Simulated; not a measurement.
# Ta4O: debugging inputs

This session on Ta4O sets out to alter the input in ways that users do by mistake, and trace each outcome to its cause.

Computed with an electronic-structure code (DFT PBE, scalar-relativistic, plane waves, PAW, unless a step's input says otherwise).

1 further run of the same task is left out (set aside as unsound or not needed).

**1. Starting point**

The structure is tetragonal, space group P4/mmm (No. 123). Conventional cell: a = 3.257 Å, b = 3.257 Å, c = 7.409 Å, α = 90.00°, β = 90.00°, γ = 90.00°. Ta (site symmetry 4/mmm) has 4 O at 2.30 Å as nearest neighbours. Ta (site symmetry 4mm) has 1 O at 2.10 Å as nearest neighbours. Ta (site symmetry 4/mmm) is surrounded by 8 Ta at 2.81 Å. O (site symmetry 4/mmm) is surrounded by 6 Ta at 2.10 to 2.30 Å.

As a file:

```
Ta O
1.0
     3.25750    0.00000    0.00000
     0.00000    3.25750    0.00000
     0.00000    0.00000    7.40934
Ta O
4 1
Direct
  0.00000 0.00000 0.50000
  0.50000 0.50000 0.78316
  0.50000 0.50000 0.21684
  0.00000 0.00000 0.00000
  0.50000 0.50000 0.50000
```

Source of the structure: the Materials Project (structure only). It is taken as it stands there.

**2. The base run, which the others are set against**

File input.yaml:

```yaml
crystal:
  lattice:
    - [3.257497, 0.0, 0.0]
    - [0.0, 3.257497, 0.0]
    - [0.0, 0.0, 7.409341]
  atoms:
    - { symbol: Ta, position: [0.0, 0.0, 0.5] }
    - { symbol: Ta, position: [0.5, 0.5, 0.783158] }
    - { symbol: Ta, position: [0.5, 0.5, 0.216842] }
    - { symbol: Ta, position: [0.0, 0.0, 0.0] }
    - { symbol: O, position: [0.5, 0.5, 0.5] }
basis:
  ecutwfc: 420
kpoints:
  mp_grid: { grid: [12, 12, 6] }
hamiltonian:
  xc: pbe
scf:
  occupations: { method: gaussian, width: 0.1 }
output:
  forces: true
  stress: true
  eigenvalues: true
  populations: true
  write_density: true
  write_potential: true
  elf: true
  volumetric_format: npy
```

It was run beforehand and gave: -8059.3651 eV/atom at zero smearing, pressure -0.83 GPa, largest force 0.057 eV/Å, no gap on the mesh, in 8 SCF cycles and 32 s.

Besides its fault, a trial may differ from the base in small things (no populations, a cap on cycles, a coarser mesh, a wider smearing) that keep it short.

**3. Trial 1**

Changes to input.yaml since step 2:

```diff
@@ -19,2 +19,3 @@
   occupations: { method: gaussian, width: 0.1 }
+  n_extra_bands: 0
 output:
@@ -23,6 +24 @@
   eigenvalues: true
-  populations: true
-  write_density: true
-  write_potential: true
-  elf: true
-  volumetric_format: npy
```

Run with:

```
> dft run input.yaml --threads 1 --pin off --max-ram 2560MiB --backend cpu --events-out ev --progress --plain --runs-dir out
```

Log:

```text
Error: inconsistent input (scf.n_extra_bands, scf.occupations.method): n_bands = 29 leaves no empty band above the 29 bands per channel that the deck's 58 electrons occupy, and the occupations search for the Fermi level (a smearing at a finite width, or tetrahedra): a level found among occupied bands alone can fill a metal as an insulator; raise scf.n_extra_bands until at least 30 bands are solved (omitted, it auto-derives to 35) (see scf.n_extra_bands in the input reference)
```

Wall time 0.15 s (1 thread of AMD EPYC 7R43 (Zen 3), shared host); peak memory 0.093 GiB.

What went wrong: The program refused the input before any cycle. The fault is no empty bands beside a smearing. A smearing spreads electrons over states above the Fermi level, and these must be among the bands solved. Remedy: more bands, as the default count gives.

**4. Trial 2**

File input.yaml:

```yaml
crystal:
  lattice:
    - [3.257497, 0.0, 0.0]
    - [0.0, 3.257497, 0.0]
    - [0.0, 0.0, 7.409341]
  atoms:
    - { symbol: Ta, position: [0.5, 0.5, 0.5] }
    - { symbol: Ta, position: [0.5, 0.5, 0.783158] }
    - { symbol: Ta, position: [0.5, 0.5, 0.216842] }
    - { symbol: Ta, position: [0.0, 0.0, 0.0] }
    - { symbol: O, position: [0.0, 0.0, 0.5] }
basis:
  ecutwfc: 420
kpoints:
  mp_grid: { grid: [12, 12, 6] }
hamiltonian:
  xc: pbe
scf:
  occupations: { method: gaussian, width: 0.1 }
  max_iter: 87
output:
  forces: true
  stress: true
  eigenvalues: true
```

Run with:

```
> dft run input.yaml --threads 1 --pin off --max-ram 2560MiB --backend cpu --events-out ev --progress --plain --runs-dir out
```

Log (excerpt; [...] marks lines left out):

```text
Warning: RAYON_NUM_THREADS=1 ignored (pool sized by the plan → 1); use --threads N
[...]
Pseudopotentials: kind: paw
Pseudopotential: Ta, paw, valence charge 13, recommended cutoff 420 eV (normal), Ta.paw
Pseudopotential: O, paw, valence charge 6, recommended cutoff 420 eV (normal), O.paw
Functional definition: PBE
[...]
Crystal: 5 atoms, lattice volume = 78.623 Å³
Basis set: ecut = 420 eV, 1569 PW (Γ), exchange–correlation on 48×48×100 points (8 copies of the dense FFT grid, shifted against one another)
Bands: 35, of which v1, the nominal top of the filled ones, is band 29 counted from 1 (28 counted from 0)
Symmetry: 16 space group operations
Space group: P4/mmm (ITA 123), of the structure as read, at distance tolerance 4.3e-5 Å
k-points: 112 of 864
[...]
SCF iter   1: F=—  HF=-40288.567109 eV  |F-HF|=—  |Δ(HF+E_count)|=         —  Δρ=1.82e-2  dr2=6.50e-1  ethr=1.77e-3  ⟨swp⟩=5.1  Hψ=15591  notcnv=0
[...]
SCF iter   7: F=-40288.480845 eV  HF=-40288.480845 eV  |F-HF|=1.20e-8  |Δ(HF+E_count)|=   2.78e-8  Δρ=6.81e-6  dr2=2.86e-8  ethr=1.72e-10  ⟨swp⟩=10.1  Hψ=17769  notcnv=0
[...]
SCF converged after 7 iterations
Free energy (F): -40288.480845 eV
[...]
E sigma→0 (E₀):  -40288.473748 eV
Entropy (-TS):   -0.014193 eV (-2.839 meV/atom)
Fermi energy:    18.147690 eV
[...]
--- Forces (eV/Å), atoms counted from 1 ---
  atom   1  Ta     0.00000000     0.00000000     0.00000000
  atom   2  Ta     0.00000000     0.00000000    10.54720631
  atom   3  Ta     0.00000000     0.00000000   -10.54720631
  atom   4  Ta    -0.00000000    -0.00000000     0.00000000
  atom   5  O     -0.00000000     0.00000000     0.00000000
[...]
--- Stress (GPa, compression-positive) ---
       -5.386992       0.000000       0.000000
        0.000000      -5.386992       0.000000
        0.000000       0.000000     104.053818
  P = ⅓ Tr σ = 31.0933 GPa (310.933 kbar)
--- Band table (eV; the first three rows and the last of 112) ---
[...]
```

It took 19 s on 1 thread of AMD EPYC 7R43 (Zen 3), shared host; peak memory 0.52 GiB.

**Diagnosis.** The run ends without an error, yet its numbers are not those of the crystal and state that were meant. The fault is two atoms' positions swapped. Two unlike atoms sit on each other's sites. It gives an energy at zero smearing 1.67 eV per atom above the sound run's, a pressure of 31.1 GPa against -0.8 and a largest force of 10.55 eV/Å against 0.06. Remedy: the atoms on their own sites.

**5. Trial 3**

Changes to input.yaml since step 2:

```diff
@@ -19,2 +19,5 @@
   occupations: { method: gaussian, width: 0.1 }
+  max_iter: 2
+  convergence: { accept_max_iter: true }
+  initial_density: { chi_scale: 0, normalization: atom }
 output:
@@ -23,6 +26 @@
   eigenvalues: true
-  populations: true
-  write_density: true
-  write_potential: true
-  elf: true
-  volumetric_format: npy
```

Run with:

```
> dft run input.yaml --threads 1 --pin off --max-ram 2560MiB --backend cpu --events-out ev --progress --plain --runs-dir out
```

Log:

```text
Warning: output.stress: scf.convergence.accept_max_iter lets an SCF close with its threshold on dr2 unmet. What such a close leaves in the stress no threshold then bounds, and a free energy that looks settled does not show it. To mend it, remove scf.convergence.accept_max_iter
settings of this run that can trade accuracy for cost: scf.convergence.accept_max_iter: true. Do not mix this run's numbers with those of runs without the same settings; the input reference describes each key
Warning: RAYON_NUM_THREADS=1 ignored (pool sized by the plan → 1); use --threads N
Engine: dft, x86_64-unknown-linux-gnu
Pseudopotentials: kind: paw
Pseudopotential: Ta, paw, valence charge 13, recommended cutoff 420 eV (normal), Ta.paw
Pseudopotential: O, paw, valence charge 6, recommended cutoff 420 eV (normal), O.paw
Functional definition: PBE
  parameter kappa = 0.804
  parameter beta = 0.06672455060314922
  exchange = pbe_x(kappa = kappa, mu = beta*pi^2/3)
  correlation = pbe_c(beta = beta)
Crystal: 5 atoms, lattice volume = 78.623 Å³
Basis set: ecut = 420 eV, 1569 PW (Γ), exchange–correlation on 48×48×100 points (8 copies of the dense FFT grid, shifted against one another)
Bands: 35, of which v1, the nominal top of the filled ones, is band 29 counted from 1 (28 counted from 0)
Symmetry: 16 space group operations
Space group: P4/mmm (ITA 123), of the structure as read, at distance tolerance 4.3e-5 Å
k-points: 112 of 864
Non-local potential: Ta, projectors of the file, l = 0: 3, l = 1: 2, l = 2: 2, l = 3: 1
Non-local potential: O, projectors of the file, l = 0: 2, l = 1: 2, l = 2: 1
PAW form: soft (Blöchl's): semilocal exchange-correlation on the pseudo side does not see the compensation charge
PAW one-centre angular grid: Ta, 590 points (default); XC on 64 Gauss nodes
PAW one-centre angular grid: O, 110 points (default); XC on 64 Gauss nodes
Initial density: superposition of atomic densities (neutral atoms: chi_scale 0, normalization atom)
Initial wavefunctions: pseudopotential atomic-orbital guess
Functional: x = pbe(κ = 0.804, μ = 0.2195149727645171), c = pbe(β = 0.06672455060314922)
SCF iter   1: F=—  HF=-40299.493441 eV  |F-HF|=—  |Δ(HF+E_count)|=         —  Δρ=8.42e-2  dr2=2.14e1  ethr=3.10e-3  ⟨swp⟩=5.4  Hψ=34390  notcnv=0
preconditioner: auto → Kerker (q_TF=auto, 2.593 Å⁻¹)  [metal: Δε(μ)=0.014 eV  Ē_g=6.089 eV  σ=0.100 eV  W_gap=0.08  n_scr=26 (ndim 8)  ℏωp=20.5 eV  f_vac=0.000  D(μ)=1.92/eV (n_scr^D=8)]
SCF iter   2: F=-40293.855396 eV  HF=-40297.299875 eV  |F-HF|=3.44e0  |Δ(HF+E_count)|=    2.19e0  Δρ=3.73e-2  dr2=3.96e0  ethr=3.10e-3  ⟨swp⟩=6.8  Hψ=32329  notcnv=0
stopped at the declared iteration budget: scf.max_iter = 2 spent with dr2 = 4.0e0 eV against the standard gate 1.0e-7 eV (scf.convergence.accept_max_iter; the run is reported unconverged — every observable carries the unconverged density's error)
SCF 1 stopped at its iteration budget after 2 iterations (unconverged): F = -40293.855396 eV  dr2 = 3.96e0
SCF stopped at the declared iteration budget after 2 iterations (unconverged)
Free energy (F): -40293.855396 eV
Harris-Foulkes:  -40297.299875 eV  (|F-HF|=3.44e0)
Internal energy: -40293.844630 eV  (E = F + TS)
E sigma→0 (E₀):  -40293.850013 eV
Entropy (-TS):   -0.010767 eV (-2.153 meV/atom)
Fermi energy:    18.983420 eV
--- Per-component energies (eV) ---
  E_band       = -395.814385
  E_kinetic    = 1629.645422
  E_local      = -2493.694401  (includes V_loc(G=0)·N_el)
  E_nonlocal   = 103.616809
  E_hartree    = 864.508061
  E_xc         = -946.175928
  E_vxc        = -908.905605  (∫ρ·V_xc dr)
  E_paw        = -33742.215501  (= ΣΔE_a)
  E_vpaw       = -481.897163  (= ΣTr[D̂ρ^β])
  E_aug_tail   = 0.003058  (compensation charges beyond the density's cutoff)
  E_ewald      = -5709.532150
  E_smearing   = -0.010767  (= −TS)
  E_closure    = 0.000000  (closes the sum)
  Σ components = -40293.855396   (vs F -40293.855396, Δ=0.00e0)
--- Forces (eV/Å), atoms counted from 1 ---
  atom   1  Ta     0.00000000     0.00000000     0.00000000
  atom   2  Ta     0.00000000     0.00000000     1.15844602
  atom   3  Ta     0.00000000     0.00000000    -1.15844602
  atom   4  Ta    -0.00000000     0.00000000     0.00000000
  atom   5  O      0.00000000     0.00000000     0.00000000
  max |Σ_I F_I| component: 4.96e-23 eV/Å
--- Stress (GPa, compression-positive) ---
        7.374217       0.000000       0.000000
        0.000000       7.374217       0.000000
        0.000000       0.000000     -10.813784
  P = ⅓ Tr σ = 1.3115 GPa (13.115 kbar)
--- Band table (eV; the first three rows and the last of 112) ---
  k-point 0: bands = ["-49.4576", "-48.4916", "-48.4740", "-47.7879", "-15.9977", "-15.9977", "-15.9679", "-15.4320", "-15.3094", "-15.1493", "-15.1493", "-14.9767", "-14.9767", "-14.4028", "-14.2595", "-14.2595", "-2.7558", "11.0210", "11.0961", "12.5495", "12.5495", "14.3518", "14.4158", "14.5991", "16.5389", "17.2415", "18.6266", "18.6266", "19.0173", "19.5248", "19.9059", "19.9059", "20.3502", "20.4759", "20.4759"]
  k-point 1: bands = ["-49.4576", "-48.4918", "-48.4739", "-47.7879", "-15.9974", "-15.9974", "-15.9705", "-15.4268", "-15.3079", "-15.1521", "-15.1521", "-14.9739", "-14.9739", "-14.4077", "-14.2598", "-14.2598", "-2.7509", "10.5887", "11.5852", "12.5509", "12.5509", "14.0292", "14.6451", "14.6495", "16.2111", "17.6212", "18.6182", "18.6182", "19.1674", "19.5662", "19.7059", "19.7059", "20.4588", "20.6773", "20.7972"]
  k-point 2: bands = ["-49.4576", "-48.4920", "-48.4736", "-47.7879", "-15.9969", "-15.9969", "-15.9754", "-15.4170", "-15.3044", "-15.1573", "-15.1573", "-14.9685", "-14.9685", "-14.4176", "-14.2604", "-14.2604", "-2.7409", "10.2570", "12.1215", "12.5536", "12.5536", "13.5123", "14.7813", "14.9104", "15.7849", "18.1634", "18.5981", "18.5981", "19.4067", "19.4969", "19.4969", "19.6755", "20.3995", "20.7340", "20.7834"]
  k-point 111: bands = ["-49.4376", "-48.4610", "-48.4550", "-47.7801", "-16.2352", "-16.2352", "-15.8555", "-15.5129", "-15.5129", "-15.3304", "-15.2350", "-15.1727", "-15.1727", "-14.5097", "-14.3581", "-14.3581", "-2.5051", "11.1160", "11.5978", "11.5978", "15.0207", "15.5576", "15.6687", "15.8636", "15.8636", "16.9362", "16.9362", "18.6124", "18.6124", "20.9545", "20.9545", "21.1354", "22.0632", "22.7846", "23.1578"]
settings of this run that can trade accuracy for cost: scf.convergence.accept_max_iter: true. Do not mix this run's numbers with those of runs without the same settings; the input reference describes each key
```

It took 36 s on 1 thread of AMD EPYC 7R43 (Zen 3), shared host; peak memory 0.54 GiB.

What went wrong: The run ended without meeting its threshold. The fault is an unconverged density accepted at the iteration limit. The numbers come from a density that isn't self-consistent. Remedy: a higher limit and no acceptance.

**6. Trial 4**

File input.yaml:

```yaml
crystal:
  lattice:
    - [6.1557796352, 0.0, 0.0]
    - [0.0, 6.1557796352, 0.0]
    - [0.0, 0.0, 14.0016308343]
  atoms:
    - { symbol: Ta, position: [0.0, 0.0, 0.5] }
    - { symbol: Ta, position: [0.5, 0.5, 0.783158] }
    - { symbol: Ta, position: [0.5, 0.5, 0.216842] }
    - { symbol: Ta, position: [0.0, 0.0, 0.0] }
    - { symbol: O, position: [0.5, 0.5, 0.5] }
basis:
  ecutwfc: 420
kpoints:
  mp_grid: { grid: [4, 4, 2] }
hamiltonian:
  xc: pbe
scf:
  occupations: { method: gaussian, width: 0.1 }
  max_iter: 74
output:
  forces: true
  stress: true
  eigenvalues: true
```

Run with:

```
> dft run input.yaml --threads 1 --pin off --max-ram 2560MiB --backend cpu --events-out ev --progress --plain --runs-dir out
```

Log (excerpt; [...] marks lines left out):

```text
Warning: RAYON_NUM_THREADS=1 ignored (pool sized by the plan → 1); use --threads N
band count auto-derived: 42, from the close of a first SCF at 35 (N_el = 58.0; filled up to band 29; 35 by the electrons, moments and atoms)
[...]
Pseudopotentials: kind: paw
Pseudopotential: Ta, paw, valence charge 13, recommended cutoff 420 eV (normal), Ta.paw
Pseudopotential: O, paw, valence charge 6, recommended cutoff 420 eV (normal), O.paw
Functional definition: PBE
[...]
Crystal: 5 atoms, lattice volume = 530.573 Å³
Basis set: ecut = 420 eV, 10379 PW (Γ), exchange–correlation on 90×90×192 points (8 copies of the dense FFT grid, shifted against one another)
Bands: 35, of which v1, the nominal top of the filled ones, is band 29 counted from 1 (28 counted from 0)
Symmetry: 16 space group operations
Space group: P4/mmm (ITA 123), of the structure as read, at distance tolerance 8.1e-5 Å
k-points: 12 of 32
[...]
SCF iter  13: F=-40255.303419 eV  HF=-40255.303419 eV  |F-HF|=1.92e-8  |Δ(HF+E_count)|=   3.81e-9  Δρ=1.23e-6  dr2=2.56e-8  ethr=1.72e-10  ⟨swp⟩=2.0  Hψ=1747  notcnv=0
[...]
SCF converged after 69 iterations (56 of them on 35 bands)
Free energy (F): -40255.303419 eV
[...]
E sigma→0 (E₀):  -40255.076727 eV
Entropy (-TS):   -0.453384 eV (-90.677 meV/atom)
Fermi energy:    -0.645514 eV
[...]
--- Forces (eV/Å), atoms counted from 1 ---
  atom   1  Ta     0.00000000     0.00000000     0.00000000
  atom   2  Ta     0.00000000     0.00000000    -0.20279397
  atom   3  Ta    -0.00000000     0.00000000     0.20279397
[...]
--- Stress (GPa, compression-positive) ---
       -1.907996       0.000000      -0.000000
        0.000000      -1.907996      -0.000000
       -0.000000      -0.000000      -2.613490
  P = ⅓ Tr σ = -2.1432 GPa (-21.432 kbar)
--- Band table (eV; the first three rows and the last of 12) ---
[...]
```

Run time: 4.9 min. Hardware: 1 thread of AMD EPYC 7R43 (Zen 3), shared host; peak memory 0.89 GiB.

What went wrong: The run finishes without an error. The fault is lattice vectors in bohr read as angstrom. Every length is 1.89 times too long, so the atoms are nearly free. It gives an energy at zero smearing 8.35 eV per atom above the sound run's, a pressure of -2.1 GPa against -0.8 and a largest force of 0.20 eV/Å against 0.06. The cure is the vectors in angstrom.

**7. Results**

| quantity | value |
| --- | --- |
| trial 1 | no empty bands beside a smearing: refused |
| trial 2 | two atoms' positions swapped: converged, wrong result |
| trial 3 | an unconverged density accepted at the iteration limit: not converged |
| trial 4 | lattice vectors in bohr read as angstrom: converged, wrong result |

In words: Of the 4 altered inputs in this session: 1 refused, 1 not converged or ended by an error and 2 finished with a wrong result. Spin-orbit coupling is left out for Ta.
